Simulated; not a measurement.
# Si: a line through a two-coordinate scan, part 2 of 2

One line of a two-coordinate grid on Si (Fd-3m, No. 227; 2 atoms in the cell): amplitude of mode 5 (513 cm⁻¹) is varied, at amplitude of mode 4 (513 cm⁻¹) = −0.048 Å.

DFT LDA, scalar-relativistic, plane waves, PAW. The steps go on from the part before.

**5. The run at (−0.048 Å, −0.024 Å)**

Contents of input.yaml:

```yaml
crystal:
  lattice:
    - [0.0, 2.7009735863, 2.7009735863]
    - [2.7009735863, 0.0, 2.7009735863]
    - [2.7009735863, 2.7009735863, 0.0]
  atoms:
    - { symbol: Si, position: [0.5044428424, 0.4955571576, 0.4866714728] }
    - { symbol: Si, position: [0.7455571576, 0.7544428424, 0.7633285272] }
basis:
  ecutwfc: 420
kpoints:
  mp_grid: { grid: [12, 12, 12] }
hamiltonian:
  xc: lda
scf:
  occupations: { method: gaussian, width: 0.05 }
output:
  forces: true
  stress: true
  eigenvalues: true
```

Command:

```console
$ dft run input.yaml --threads 1 --pin off --max-ram 2048MiB --backend cpu --events-out ev --progress --plain --runs-dir out
```

The log of the run:

```text
Warning: RAYON_NUM_THREADS=1 ignored (pool sized by the plan → 1); use --threads N
Engine: dft, aarch64-unknown-linux-gnu
Pseudopotentials: kind: paw
Pseudopotential: Si, paw, valence charge 4, recommended cutoff 420 eV (normal), Si.paw
Functional definition: SPW92
  exchange = slater_x
  correlation = pw_c
Crystal: 2 atoms, lattice volume = 39.409 Å³
Basis set: ecut = 420 eV, 749 PW (Γ)
Bands: 8, of which v1, the nominal top of the filled ones, is band 4 counted from 1 (3 counted from 0)
Symmetry: 2 space group operations
Space group: P-1 (ITA 2), of the structure as read, at distance tolerance 3.4e-5 Å
k-points: 868 of 1728
Non-local potential: Si, projectors of the file, l = 0: 2, l = 1: 2, l = 2: 2
PAW form: soft (Blöchl's): semilocal exchange-correlation on the pseudo side does not see the compensation charge
PAW frozen core: Si, regenerated for the run's functional, and the local potential with it (the file was generated under x = pbe(κ = 0.804, μ = 0.2195149727645171), c = pbe(β = 0.06672455060314922))
PAW one-centre angular grid: Si, 110 points (default); XC on 64 Gauss nodes
Initial density: superposition of atomic densities (neutral atoms: chi_scale 0, normalization atom), corrected by the library's trained network
Initial wavefunctions: pseudopotential atomic-orbital guess
Functional: x = slater, c = lda
SCF iter   1: F=—  HF=-1217.219493 eV  |F-HF|=—  |Δ(HF+E_count)|=         —  Δρ=4.20e-3  dr2=4.16e-3  ethr=1.77e-3  ⟨swp⟩=6.1  Hψ=62880  notcnv=0
preconditioner: auto → none  [metal: Δε(μ)=0.014 eV  Ē_g=9.475 eV  σ=0.050 eV  W_gap=0.16  n_scr=8 (ndim 8)  ℏωp=16.7 eV  f_vac=0.000  D(μ)=0.09/eV (n_scr^D=0)  sad-step TF]
SCF iter   2: F=—  HF=-1217.218999 eV  |F-HF|=—  |Δ(HF+E_count)|=   4.94e-4  Δρ=2.43e-3  dr2=1.45e-3  ethr=5.21e-5  ⟨swp⟩=1.3  Hψ=14278  notcnv=0
SCF iter   3: F=—  HF=-1217.218672 eV  |F-HF|=—  |Δ(HF+E_count)|=   3.27e-4  Δρ=1.44e-4  dr2=7.12e-6  ethr=1.81e-5  ⟨swp⟩=2.0  Hψ=10412  notcnv=0
SCF iter   4: F=—  HF=-1217.218670 eV  |F-HF|=—  |Δ(HF+E_count)|=   1.79e-6  Δρ=2.26e-5  dr2=2.47e-7  ethr=8.90e-8  ⟨swp⟩=2.7  Hψ=10722  notcnv=0
iter 5 did not close the SCF: its close was put off for the readings that it lacked (scf_convergence_deferred on its scf_iter line)
SCF iter   5: F=-1217.218670 eV  HF=-1217.218670 eV  |F-HF|=7.10e-10  |Δ(HF+E_count)|=   7.62e-8  Δρ=4.27e-6  dr2=5.20e-9  ethr=3.09e-9  ⟨swp⟩=2.7  Hψ=10894  notcnv=0
SCF iter   6: F=-1217.218670 eV  HF=-1217.218670 eV  |F-HF|=1.39e-10  |Δ(HF+E_count)|=   1.45e-9  Δρ=7.22e-7  dr2=2.91e-10  ethr=6.51e-11  ⟨swp⟩=2.0  Hψ=23274  notcnv=0
SCF 1 converged in 6 iterations: F = -1217.218670 eV  dr2 = 2.91e-10
SCF converged after 6 iterations
Free energy (F): -1217.218670 eV
Harris-Foulkes:  -1217.218670 eV  (|F-HF|=1.39e-10)
Internal energy: -1217.218537 eV  (E = F + TS)
E sigma→0 (E₀):  -1217.218604 eV
Entropy (-TS):   -0.000133 eV (-0.066 meV/atom)
Fermi energy:    6.574265 eV
--- Per-component energies (eV) ---
  E_band       = 8.742005
  E_kinetic    = 81.513653
  E_local      = -56.079978  (includes V_loc(G=0)·N_el)
  E_nonlocal   = 54.335520
  E_hartree    = 14.692761
  E_xc         = -109.871062
  E_vxc        = -94.583687  (∫ρ·V_xc dr)
  E_paw        = -972.370815  (= ΣΔE_a)
  E_vpaw       = -5.829070  (= ΣTr[D̂ρ^β])
  E_aug_tail   = 0.000011  (compensation charges beyond the density's cutoff)
  E_ewald      = -229.607290
  E_core_change = 0.168661  (= ΣΔE_core)
  E_smearing   = -0.000133  (= −TS)
  E_closure    = 0.000000  (closes the sum)
  Σ components = -1217.218670   (vs F -1217.218670, Δ=0.00e0)
--- Forces (eV/Å), atoms counted from 1 ---
  atom   1  Si     1.28328091     0.65359309    -0.17189894
  atom   2  Si    -1.28328091    -0.65359309     0.17189894
  max |Σ_I F_I| component: 0.00e0 eV/Å
--- Stress (GPa, compression-positive) ---
        0.021352       0.405543      -1.970942
        0.405543       0.525895      -3.962182
       -1.970942      -3.962182       0.688914
  P = ⅓ Tr σ = 0.4121 GPa (4.121 kbar)
--- Band table (eV; the first three rows and the last of 868) ---
  k-point 0: bands = ["-5.8690", "5.7058", "6.2361", "6.7418", "8.4438", "8.7045", "9.0505", "9.5645"]
  k-point 1: bands = ["-5.7750", "4.9726", "6.0486", "6.5196", "8.7165", "8.9161", "9.0687", "10.1871"]
  k-point 2: bands = ["-5.4949", "3.5266", "5.6992", "6.1214", "8.6491", "9.2660", "9.5527", "11.5467"]
  k-point 867: bands = ["-3.6497", "-0.5218", "4.7015", "5.1508", "7.6020", "9.1186", "9.6257", "13.6204"]
```

Run time: 13 s. Hardware: 1 thread of Arm Neoverse V2, shared host; peak memory 0.61 GiB.

On the map this point reads 78 meV.

**6. The run at (−0.048 Å, −0.012 Å)**

input.yaml, as its differences from that of step 5:

```diff
@@ -6,4 +6,4 @@
   atoms:
-    - { symbol: Si, position: [0.5044428424, 0.4955571576, 0.4866714728] }
-    - { symbol: Si, position: [0.7455571576, 0.7544428424, 0.7633285272] }
+    - { symbol: Si, position: [0.5066642636, 0.4933357364, 0.488892894] }
+    - { symbol: Si, position: [0.7433357364, 0.7566642636, 0.761107106] }
 basis:
```

Command:

```console
$ dft run input.yaml --threads 1 --pin off --max-ram 2048MiB --backend cpu --events-out ev --progress --plain --runs-dir out
```

The log of the run:

```text
Warning: RAYON_NUM_THREADS=1 ignored (pool sized by the plan → 1); use --threads N
[... 6 set-up lines as earlier in the session ...]
Crystal: 2 atoms, lattice volume = 39.409 Å³
Basis set: ecut = 420 eV, 749 PW (Γ)
Bands: 8, of which v1, the nominal top of the filled ones, is band 4 counted from 1 (3 counted from 0)
[... 2 set-up lines as earlier in the session ...]
k-points: 868 of 1728
[... 7 set-up lines as earlier in the session ...]
SCF iter   1: F=—  HF=-1217.231264 eV  |F-HF|=—  |Δ(HF+E_count)|=         —  Δρ=4.20e-3  dr2=4.15e-3  ethr=1.77e-3  ⟨swp⟩=6.1  Hψ=62845  notcnv=0
preconditioner: auto → none  [metal: Δε(μ)=0.014 eV  Ē_g=9.476 eV  σ=0.050 eV  W_gap=0.16  n_scr=8 (ndim 8)  ℏωp=16.7 eV  f_vac=0.000  D(μ)=0.07/eV (n_scr^D=0)  sad-step TF]
SCF iter   2: F=—  HF=-1217.230777 eV  |F-HF|=—  |Δ(HF+E_count)|=   4.87e-4  Δρ=2.43e-3  dr2=1.45e-3  ethr=5.19e-5  ⟨swp⟩=1.3  Hψ=14283  notcnv=0
SCF iter   3: F=—  HF=-1217.230452 eV  |F-HF|=—  |Δ(HF+E_count)|=   3.26e-4  Δρ=1.42e-4  dr2=6.93e-6  ethr=1.81e-5  ⟨swp⟩=2.0  Hψ=10410  notcnv=0
SCF iter   4: F=—  HF=-1217.230450 eV  |F-HF|=—  |Δ(HF+E_count)|=   2.05e-6  Δρ=2.23e-5  dr2=2.46e-7  ethr=8.66e-8  ⟨swp⟩=2.6  Hψ=10646  notcnv=0
iter 5 did not close the SCF: its close was put off for the readings that it lacked (scf_convergence_deferred on its scf_iter line)
SCF iter   5: F=-1217.230450 eV  HF=-1217.230450 eV  |F-HF|=7.85e-10  |Δ(HF+E_count)|=   7.67e-8  Δρ=4.23e-6  dr2=4.97e-9  ethr=3.08e-9  ⟨swp⟩=2.7  Hψ=10862  notcnv=0
SCF iter   6: F=-1217.230450 eV  HF=-1217.230450 eV  |F-HF|=1.18e-10  |Δ(HF+E_count)|=   1.47e-9  Δρ=6.54e-7  dr2=2.42e-10  ethr=6.22e-11  ⟨swp⟩=1.9  Hψ=23098  notcnv=0
SCF 1 converged in 6 iterations: F = -1217.230450 eV  dr2 = 2.42e-10
SCF converged after 6 iterations
Free energy (F): -1217.230450 eV
Harris-Foulkes:  -1217.230450 eV  (|F-HF|=1.18e-10)
Internal energy: -1217.230352 eV  (E = F + TS)
E sigma→0 (E₀):  -1217.230401 eV
Entropy (-TS):   -0.000097 eV (-0.049 meV/atom)
Fermi energy:    6.570120 eV
--- Per-component energies (eV) ---
  E_band       = 8.750115
  E_kinetic    = 81.507063
  E_local      = -56.055296  (includes V_loc(G=0)·N_el)
  E_nonlocal   = 54.325265
  E_hartree    = 14.692049
  E_xc         = -109.869490
  E_vxc        = -94.582417  (∫ρ·V_xc dr)
  E_paw        = -972.369954  (= ΣΔE_a)
  E_vpaw       = -5.828634  (= ΣTr[D̂ρ^β])
  E_aug_tail   = 0.000011  (compensation charges beyond the density's cutoff)
  E_ewald      = -229.628661
  E_core_change = 0.168661  (= ΣΔE_core)
  E_smearing   = -0.000097  (= −TS)
  E_closure    = 0.000000  (closes the sum)
  Σ components = -1217.230450   (vs F -1217.230450, Δ=0.00e0)
--- Forces (eV/Å), atoms counted from 1 ---
  atom   1  Si     1.28297460     0.32756244    -0.08591017
  atom   2  Si    -1.28297460    -0.32756244     0.08591017
  max |Σ_I F_I| component: 0.00e0 eV/Å
--- Stress (GPa, compression-positive) ---
       -0.075954       0.202559      -0.984114
        0.202559       0.543144      -3.945169
       -0.984114      -3.945169       0.583227
  P = ⅓ Tr σ = 0.3501 GPa (3.501 kbar)
--- Band table (eV; the first three rows and the last of 868) ---
  k-point 0: bands = ["-5.8670", "5.7422", "6.2390", "6.6985", "8.4680", "8.7124", "9.0269", "9.5671"]
  k-point 1: bands = ["-5.7732", "5.0221", "6.0229", "6.4906", "8.7352", "8.8722", "9.0946", "10.1970"]
  k-point 2: bands = ["-5.4942", "3.5697", "5.6727", "6.1055", "8.6227", "9.2494", "9.5699", "11.5662"]
  k-point 867: bands = ["-3.6241", "-0.5736", "4.7067", "5.1771", "7.6147", "9.1349", "9.6527", "13.6403"]
```

Wall time 13 s (1 thread of Arm Neoverse V2, shared host); peak memory 0.61 GiB.

On the map this point reads 66 meV.

**7. Point (−0.048 Å, 0.000 Å)**

input.yaml, as its differences from that of step 6:

```diff
@@ -6,4 +6,4 @@
   atoms:
-    - { symbol: Si, position: [0.5066642636, 0.4933357364, 0.488892894] }
-    - { symbol: Si, position: [0.7433357364, 0.7566642636, 0.761107106] }
+    - { symbol: Si, position: [0.5088856848, 0.4911143152, 0.4911143152] }
+    - { symbol: Si, position: [0.7411143152, 0.7588856848, 0.7588856848] }
 basis:
```

Command:

```console
$ dft run input.yaml --threads 1 --pin off --max-ram 2048MiB --backend cpu --events-out ev --progress --plain --runs-dir out
```

The log of the run:

```text
Warning: RAYON_NUM_THREADS=1 ignored (pool sized by the plan → 1); use --threads N
[... 6 set-up lines as earlier in the session ...]
Crystal: 2 atoms, lattice volume = 39.409 Å³
Basis set: ecut = 420 eV, 749 PW (Γ)
Bands: 8, of which v1, the nominal top of the filled ones, is band 4 counted from 1 (3 counted from 0)
Symmetry: 8 space group operations
Space group: Imma (ITA 74), of the structure as read, at distance tolerance 3.4e-5 Å
k-points: 280 of 1728
[... 7 set-up lines as earlier in the session ...]
SCF iter   1: F=—  HF=-1217.235196 eV  |F-HF|=—  |Δ(HF+E_count)|=         —  Δρ=4.20e-3  dr2=4.15e-3  ethr=1.77e-3  ⟨swp⟩=6.1  Hψ=20191  notcnv=0
preconditioner: auto → none  [metal: Δε(μ)=0.039 eV  Ē_g=9.477 eV  σ=0.050 eV  W_gap=0.37  n_scr=8 (ndim 8)  ℏωp=16.7 eV  f_vac=0.000  D(μ)=0.06/eV (n_scr^D=0)  sad-step TF]
SCF iter   2: F=—  HF=-1217.234707 eV  |F-HF|=—  |Δ(HF+E_count)|=   4.88e-4  Δρ=2.43e-3  dr2=1.44e-3  ethr=5.19e-5  ⟨swp⟩=1.3  Hψ=4629  notcnv=0
SCF iter   3: F=—  HF=-1217.234383 eV  |F-HF|=—  |Δ(HF+E_count)|=   3.25e-4  Δρ=1.41e-4  dr2=6.76e-6  ethr=1.81e-5  ⟨swp⟩=2.0  Hψ=3356  notcnv=0
SCF iter   4: F=—  HF=-1217.234382 eV  |F-HF|=—  |Δ(HF+E_count)|=   1.11e-6  Δρ=2.23e-5  dr2=2.52e-7  ethr=8.45e-8  ⟨swp⟩=2.6  Hψ=3404  notcnv=0
iter 5 did not close the SCF: its close was put off for the readings that it lacked (scf_convergence_deferred on its scf_iter line)
SCF iter   5: F=-1217.234382 eV  HF=-1217.234382 eV  |F-HF|=7.76e-10  |Δ(HF+E_count)|=   8.05e-8  Δρ=4.23e-6  dr2=4.94e-9  ethr=3.16e-9  ⟨swp⟩=2.7  Hψ=3502  notcnv=0
SCF iter   6: F=-1217.234382 eV  HF=-1217.234382 eV  |F-HF|=1.08e-10  |Δ(HF+E_count)|=   1.41e-9  Δρ=6.22e-7  dr2=2.18e-10  ethr=6.18e-11  ⟨swp⟩=1.9  Hψ=7362  notcnv=0
SCF 1 converged in 6 iterations: F = -1217.234382 eV  dr2 = 2.18e-10
SCF converged after 6 iterations
Free energy (F): -1217.234382 eV
Harris-Foulkes:  -1217.234382 eV  (|F-HF|=1.08e-10)
Internal energy: -1217.234292 eV  (E = F + TS)
E sigma→0 (E₀):  -1217.234337 eV
Entropy (-TS):   -0.000089 eV (-0.045 meV/atom)
Fermi energy:    6.569128 eV
--- Per-component energies (eV) ---
  E_band       = 8.752674
  E_kinetic    = 81.504670
  E_local      = -56.046774  (includes V_loc(G=0)·N_el)
  E_nonlocal   = 54.321829
  E_hartree    = 14.691648
  E_xc         = -109.868928
  E_vxc        = -94.581939  (∫ρ·V_xc dr)
  E_paw        = -972.369618  (= ΣΔE_a)
  E_vpaw       = -5.828443  (= ΣTr[D̂ρ^β])
  E_aug_tail   = 0.000011  (compensation charges beyond the density's cutoff)
  E_ewald      = -229.635791
  E_core_change = 0.168661  (= ΣΔE_core)
  E_smearing   = -0.000089  (= −TS)
  E_closure    = -0.000000  (closes the sum)
  Σ components = -1217.234382   (vs F -1217.234382, Δ=0.00e0)
--- Forces (eV/Å), atoms counted from 1 ---
  atom   1  Si     1.28260315    -0.00000000    -0.00000000
  atom   2  Si    -1.28260315     0.00000000    -0.00000000
  max |Σ_I F_I| component: 2.22e-16 eV/Å
--- Stress (GPa, compression-positive) ---
       -0.108237       0.000000      -0.000000
       -0.000000       0.547866      -3.940346
       -0.000000      -3.940346       0.547866
  P = ⅓ Tr σ = 0.3292 GPa (3.292 kbar)
--- Band table (eV; the first three rows and the last of 280) ---
  k-point 0: bands = ["-5.8663", "5.7549", "6.2405", "6.6829", "8.4765", "8.7151", "9.0185", "9.5679"]
  k-point 1: bands = ["-5.7729", "5.0656", "5.9805", "6.4838", "8.7385", "8.8324", "9.1277", "10.2060"]
  k-point 2: bands = ["-5.4949", "3.6107", "5.6289", "6.1073", "8.5933", "9.2237", "9.5959", "11.5845"]
  k-point 279: bands = ["-1.5038", "-1.5038", "2.2881", "2.2881", "10.3292", "10.3292", "11.2550", "11.2550"]
```

Wall time 4.3 s (1 thread of Arm Neoverse V2, shared host); peak memory 0.42 GiB.

Energy on the map's scale: 62 meV.

**8. Results**

What follows sums up all 2 parts.

| amplitude of mode 5 (513 cm⁻¹), largest displacement (Å) | step | energy (meV) | slope (meV per Å) | pressure (GPa) | largest force on an atom (eV/Å) |
| --- | --- | --- | --- | --- | --- |
| −0.060 | – | 158 | −3142 | 0.80 | 2.07 |
| −0.048 | 3 | 124 | −2545 | 0.63 | 1.83 |
| −0.036 | 4 | 97 | −1946 | 0.51 | 1.63 |
| −0.024 | 5 | 78 | −1307 | 0.41 | 1.45 |
| −0.012 | 6 | 66 | −655 | 0.35 | 1.33 |
| 0.000 | 7 | 62 | 0 | 0.33 | 1.28 |
| 0.012 | – | 66 | 655 | 0.35 | 1.33 |
| 0.024 | – | 78 | 1307 | 0.41 | 1.45 |
| 0.036 | – | 97 | 1946 | 0.51 | 1.63 |
| 0.048 | – | 124 | 2545 | 0.63 | 1.83 |
| 0.060 | – | 158 | 3142 | 0.80 | 2.07 |

Energies count from the relaxed high-symmetry cell. Rows without a step come from runs not printed here or follow by symmetry. Slopes come from the forces (and the stress, where the cell changes), not from differences of energies.

In words: Along the line the energy is lowest at 0.000 Å, 62 meV from the zero. Energies and slopes round the minimum, fitted together, put the minimum at 0.0000 Å, with a curvature of about 55000 meV per Å². The highest point computed, at −0.060 Å, lies 96 meV above the lowest. This is one cut through a surface in two coordinates; the map's lowest point lies off it. With the other coordinates free, the energies away from the reference would be the same or lower. The gap on the mesh closes on part of the grid.

These are semilocal Kohn-Sham gaps, which aren't the measured quantity. Such gaps usually fall short of the measured ones.
